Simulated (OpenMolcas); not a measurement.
**Re³⁺ among point charges: CASSCF and CASPT2 levels and susceptibility**

How does a field of 4 point charges split the states of Re³⁺, and what χT follows?

Program: OpenMolcas 26.06. Level of theory: state-averaged CASSCF and CASPT2, spin-orbit coupling by RASSI with atomic mean-field integrals. These are calculated values, not measurements, unless marked.

## Step 1: The system

* Species: Re³⁺ (rhenium, Z = 75, 72 electrons)
* Basis: ANO-RCC-VDZP [7s6p4d2f1g], 68 functions
* Scalar Hamiltonian: DKH2, point nucleus
* Inactive shells: 1s 2s 2p 3s 3p 3d 4s 4p 4d 4f 5s 5p
* Active space: 4 electrons in 5 orbitals (5d)
* Some configurations of this space: 5d⁴
* Orbitals: optimised for each spin and parity, averaged over all roots

The outer shells:

5d4
```
5d [↑ ][↑ ][↑ ][↑ ][  ]
```

The ion sits among 4 point charges of -1 e arranged as a tetrahedron (Td), 1.69 Å from the ion.

The work runs as a chain of OpenMolcas steps in one folder; each step below is one input file. Labels, J, g values, rates, χT and fits are worked out afterwards by a script from the matrices that RASSI stores.

## Step 2: One- and two-electron integrals

The input, a.inp:

```
&GATEWAY
Coord
1

Re 0.0 0.0 0.0
Basis=ANO-RCC-VDZP
Group=NoSym
NoMove
AngMom=0.0 0.0 0.0
AMFI
XField
4 Angstrom 0
0.975722 0.975722 0.975722 -1.000000
0.975722 -0.975722 -0.975722 -1.000000
-0.975722 0.975722 -0.975722 -1.000000
-0.975722 -0.975722 0.975722 -1.000000
&SEWARD
```

Command:

```bash
$ OMP_NUM_THREADS=1 MOLCAS_MEM=1689 MOLCAS_PROJECT=a pymolcas a.inp > a.log
```

The program printed:

```text
Basis set label: RE.ANO-RCC...7S6P4D2F1G.

      Electronic valence basis set:
      ------------------
      Associated Effective Charge  75.000000 au
      Associated Actual Charge     75.000000 au
      Nuclear Model: Point charge

      Shell  nPrim  nBasis  Cartesian Spherical Contaminant
         s      24       7        X
         p      21       6        X
         d      15       4                 X
         f      11       2                 X
         g       4       1                 X
                  Relativistic Douglas-Kroll-Hess integrals:
                    - DKH order of Hamiltonian: 2
                    - DKH order of Properties : 0
                  Atomic mean-field integrals
```

## Step 3: Reference wave functions, quintets, 5 roots

The input, a.inp:

```
&RASSCF
FileOrb=start.orb
Symmetry=1
Spin=5
nActEl=4 0 0
Inactive=34
Ras2=5
CIRoot=5 5 1
SDav=5
CIMx=300
Iter=120 100
PrWF=0.3
OrbListing=Nothing
MaxOrb=0
>>> COPY $Project.JobIph JOB001
```

Command:

```bash
$ OMP_NUM_THREADS=1 MOLCAS_MEM=1689 MOLCAS_PROJECT=a pymolcas a.inp > a.log
```

start.orb holds the contracted functions of the basis, ordered by shell, or the orbitals of the step before.

The program printed (excerpt; [...] marks lines left out):

```text
[...]
      Number of active orbitals                  5
[...]
      Spin quantum number                      2.0
[...]
      Active orbitals                            5
[...]
      Number of CSFs                             5
      Number of root(s) required                 5
[...]
      Convergence after 11 iterations
[...]
      Natural orbitals and occupation numbers for root  1
      sym 1:  -0.000000   1.000000   1.000000   1.000000   1.000000
      Natural orbitals and occupation numbers for root  2
      sym 1:   1.000000   1.000000   1.000000  -0.000000   1.000000
      Natural orbitals and occupation numbers for root  3
      sym 1:   1.000000   0.000000   1.000000   1.000000   1.000000
::    RASSCF root number  1 Total energy: -16678.59474266
::    RASSCF root number  2 Total energy: -16678.59474266
::    RASSCF root number  3 Total energy: -16678.59474266
::    RASSCF root number  4 Total energy: -16678.56963893
::    RASSCF root number  5 Total energy: -16678.56963893
```

## Step 4: Reference wave functions, triplets, 45 roots

The input, a.inp:

```
&RASSCF
FileOrb=start.orb
Symmetry=1
Spin=3
nActEl=4 0 0
Inactive=34
Ras2=5
CIRoot=45 45 1
SDav=45
CIMx=300
Iter=120 100
PrWF=0.3
OrbListing=Nothing
MaxOrb=0
>>> COPY $Project.JobIph JOB002
```

Command:

```bash
$ OMP_NUM_THREADS=1 MOLCAS_MEM=1689 MOLCAS_PROJECT=a pymolcas a.inp > a.log
```

The program printed (excerpt; [...] marks lines left out):

```text
[...]
      Number of active orbitals                  5
[...]
      Spin quantum number                      1.0
[...]
      Active orbitals                            5
[...]
      Number of CSFs                            45
      Number of root(s) required                45
[...]
      Convergence after  9 iterations
[...]
      Natural orbitals and occupation numbers for root  1
      sym 1:   0.719543   0.076576   1.664048   0.313501   1.226331
      Natural orbitals and occupation numbers for root  2
      sym 1:   0.470984   0.075976   1.397511   0.560880   1.494650
      Natural orbitals and occupation numbers for root  3
      sym 1:   0.077109   0.271854   1.710829   0.761109   1.179098
::    RASSCF root number  1 Total energy: -16678.54203730
::    RASSCF root number  2 Total energy: -16678.54203730
::    RASSCF root number  3 Total energy: -16678.54203730
[...]
::    RASSCF root number 27 Total energy: -16678.47960855
::    RASSCF root number 28 Total energy: -16678.47816177
::    RASSCF root number 29 Total energy: -16678.47816177
::    RASSCF root number 30 Total energy: -16678.47816177
```

## Step 5: CASSCF: singlets, 50 roots

The input, a.inp:

```
&RASSCF
FileOrb=start.orb
Symmetry=1
Spin=1
nActEl=4 0 0
Inactive=34
Ras2=5
CIRoot=50 50 1
SDav=50
CIMx=300
Iter=120 100
PrWF=0.3
OrbListing=Nothing
MaxOrb=0
>>> COPY $Project.JobIph JOB003
```

The program printed (excerpt; [...] marks lines left out):

```text
[...]
      Number of active orbitals                  5
[...]
      Spin quantum number                      0.0
[...]
      Active orbitals                            5
[...]
      Number of CSFs                            50
      Number of root(s) required                50
[...]
      Convergence after  9 iterations
[...]
      Natural orbitals and occupation numbers for root  1
      sym 1:   1.923889   0.050741   1.923889   0.050741   0.050741
      Natural orbitals and occupation numbers for root  2
      sym 1:   1.693999   0.037358   1.233335   0.750423   0.284885
      Natural orbitals and occupation numbers for root  3
      sym 1:   1.353512   0.627511   1.574206   0.044372   0.400398
::    RASSCF root number  1 Total energy: -16678.53153182
::    RASSCF root number  2 Total energy: -16678.51089515
::    RASSCF root number  3 Total energy: -16678.51089515
[...]
::    RASSCF root number 27 Total energy: -16678.43599077
::    RASSCF root number 28 Total energy: -16678.43599077
::    RASSCF root number 29 Total energy: -16678.43246244
::    RASSCF root number 30 Total energy: -16678.42520254
```

## Step 6: RASSI: spin-orbit coupling between the states

The input, a.inp:

```
&RASSI
NrOfJobIphs=3 5 45 50
1 2 3 4 5
1 2 3 4 5 6 7 8 9 10 11 12 13 14 15 16 17 18 19 20 21 22 23 24 25 26 27
28 29 30 31 32 33 34 35 36 37 38 39 40 41 42 43 44 45
1 2 3 4 5 6 7 8 9 10 11 12 13 14 15 16 17 18 19 20 21 22 23 24 25 26 27
28 29 30 31 32 33 34 35 36 37 38 39 40 41 42 43 44 45 46 47 48 49 50
IphNames
JOB001
JOB002
JOB003
EJob
SpinOrbit
DIPRint=1.0
SOCoupling=1000.0
Subsets=2
Property=9
'ANGMOM' 1 'ANGMOM' 2 'ANGMOM' 3 'MLTPL  1' 1 'MLTPL  1' 2 'MLTPL  1' 3
'AMFI' 1 'AMFI' 2 'AMFI' 3
SOProperty=3
'ANGMOM' 1 'ANGMOM' 2 'ANGMOM' 3
```

Command:

```bash
$ OMP_NUM_THREADS=1 MOLCAS_MEM=1689 MOLCAS_PROJECT=a pymolcas a.inp > a.log
```

The program printed (excerpt; [...] marks lines left out):

```text
SPIN-FREE ENERGIES:
  (Shifted by EMIN (a.u.) =     -16678.5947426564)
 SF State       Relative EMIN(au)   Rel lowest level(eV)    D:o, cm**(-1)      L_eff
     1             0.0000000000        0.0000000000              0.0000         1.9
     2             0.0000000000        0.0000000000              0.0000         1.9
     3             0.0000000000        0.0000000000              0.0000         1.9
     4             0.0251037280        0.6831072392           5509.6315         2.0
     5             0.0251037280        0.6831072392           5509.6315         2.0
     6             0.0527053605        1.4341859206          11567.4896         3.9
     7             0.0527053605        1.4341859206          11567.4896         3.9
     8             0.0527053605        1.4341859206          11567.4896         3.9
     9             0.0631803990        1.7192262408          13866.4948         4.3
    10             0.0631803990        1.7192262408          13866.4948         4.3
[...]
Eigenvalues of complex Hamiltonian:
   -----------------------------------
  (Shifted by EMIN (a.u.) =     -16678.5947426564)
 SO State       Relative EMIN(au)   Rel lowest level(eV)    D:o, cm**(-1)     J-value
     1            -0.0372548896        0.0000000000              0.0000         0.7
     2            -0.0247860886        0.3392933587           2736.5855         1.1
     3            -0.0247860886        0.3392933587           2736.5855         1.1
     4            -0.0247860886        0.3392933587           2736.5855         1.1
     5            -0.0152512516        0.5987494919           4829.2403         1.9
     6            -0.0152512516        0.5987494919           4829.2403         1.6
     7            -0.0152512516        0.5987494919           4829.2403         1.6
     8            -0.0099079064        0.7441493218           6001.9691         2.1
     9            -0.0099079064        0.7441493218           6001.9691         1.8
    10            -0.0049899439        0.8779738997           7081.3371         2.3
    11            -0.0049899439        0.8779738997           7081.3371         2.2
[...]
```

These steps took 29 s in all on 1 thread of Arm Neoverse V1, shared host.

Spin-free states, with their symmetry labels:

```
state  degeneracy  E (cm-1)  free-ion L (%)
  5T2           3         0         D (100)
   5E           2      5510         D (100)
  3T1           3     11567          H (55)
  3T2           3     13866          H (61)
  1A1           1     13873          G (50)
  3T1           3     16280          H (66)
  3T2           3     17497          G (69)
   3E           2     17950          H (57)
  1T1           3     18402          I (64)
  3T1           3     19086          P (51)
  3T2           3     21402          F (72)
  3T1           3     22045          H (48)
  1T2           3     22399          I (92)
   3E           2     22454          G (57)
  3A2           1     22621         F (100)
   1E           2     23951          G (67)
  1A1           1     24724          I (50)
  3A1           1     25269         G (100)
  3T2           3     25587          D (79)
  1T2           3     26205          I (49)
  3T1           3     26598          G (38)
  1A2           1     26973          I (89)
  1T1           3     27202          G (63)
   3E           2     29382          D (91)
```

With spin-orbit coupling:

```csv
E (cm-1),Degeneracy,Label,2S+1
0.0,1,A1,5
2737,3,T1,5
4829,3,T2,5
6002,2,E,5
7081,3,T1,5
8207,3,T2,5
11527,1,A1,5
11763,1,A2,5
12058,2,E,5
12105,3,T2,5
12199,3,T1,5
13576,1,A1,5
16735,2,E,3
17192,3,T1,3
17854,3,T2,3
18537,1,A2,3
19285,3,T1,3
20021,3,T2,3
20742,1,A1,3
21140,3,T1,3
22106,2,E,3
22470,3,T2,3
22635,2,E,3
23261,3,T2,3
```

The table of states holds 24 of 43 computed; the rest, higher up, is left out.

Powder χT (cm³ K/mol): 0.00 at 2 K, 0.00 at 5 K, 0.00 at 10 K, 0.01 at 20 K, 0.02 at 50 K, 0.04 at 100 K, 0.06 at 150 K, 0.08 at 200 K, 0.10 at 250 K, 0.12 at 300 K.

A ligand-field fit to the states below 45000 cm-1 gives 10Dq = -5725 cm-1, B = 728 cm-1 and C = 3125 cm-1 (C/B = 4.29), with a deviation of 242 cm-1.

(Part 1 of 2 ends here.)
